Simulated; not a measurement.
**InSnTe2 under changes of volume**

One of the cells (31.198 Å³/atom); the others are scaled copies at fixed shape and fractional positions:

```
Te Sn In
1.0
     2.23243    1.28889    7.22834
    -2.23243    1.28889    7.22834
     0.00000   -2.57779    7.22834
Te Sn In
2 1 1
Direct
  0.25088 0.25088 0.25088
  0.74912 0.74912 0.74912
  0.50000 0.50000 0.50000
  0.00000 0.00000 0.00000
```

The cell comes from a database or a generator and needn't be the stable form of this composition.

| Property | Result |
| --- | --- |
| Program | unnamed code |
| Functional | LDA |
| Potentials or basis | built-in PAW |
| Cutoff | 420 eV (not typed: the program's choice for these potentials) |
| k mesh | 7 × 7 × 7 |
| Occupations | fermi-dirac, width 0.05 eV |
| Spin | no spin polarisation |

| volume (Å³/atom) | energy over the lowest point (meV/atom) | pressure (GPa) | largest force (eV/Å) |
| --- | --- | --- | --- |
| 29.326 | 0.00 | -0.1 | 0.023 |
| 29.950 | 2.26 | -1.1 | 0.008 |
| 30.574 | 8.28 | -2.0 | 0.007 |
| 31.198 | 17.63 | -2.8 | 0.022 |
| 31.822 | 29.92 | -3.5 | 0.038 |
| 32.446 | 44.80 | -4.1 | 0.052 |
| 33.070 | ? | ? | ? |

Problem. What does the run at 33.070 Å³/atom give?

Solution. Energy over the lowest point 61.95 meV/atom; pressure -4.7 GPa; largest force 0.067 eV/Å.

Worked out: A Birch-Murnaghan fit of order 3 (a polynomial in V^(-2/3)) to the other rows has its minimum at 29.29 Å³/atom, just outside them, with B0 = V·E''(V) = 52 GPa and B' = 4.8 at fixed shape and positions, which overstates the stiffness. It gives 61.97 meV/atom at 33.070 Å³/atom, against the run's 61.95, and -dE/dV = -4.7 GPa, against -4.7.

Energies are extrapolated to zero smearing.

Caveats: the PAW data sets come from PBE, with cores solved anew for the run's functional, which leaves a small shift of forces and pressure.

Run times: 7 timed runs behind this (LDA single point; inputs of 4 atoms) took 6.4 to 7.6 s of wall time each (median 7.2 s), on 2 threads of Arm Neoverse V1. Launch command: `dft run input.yaml --threads 2 --pin off --max-ram 5632MiB --backend cpu --events-out ev --progress --plain --runs-dir out`. The hosts were shared with other jobs. The program was a development build.
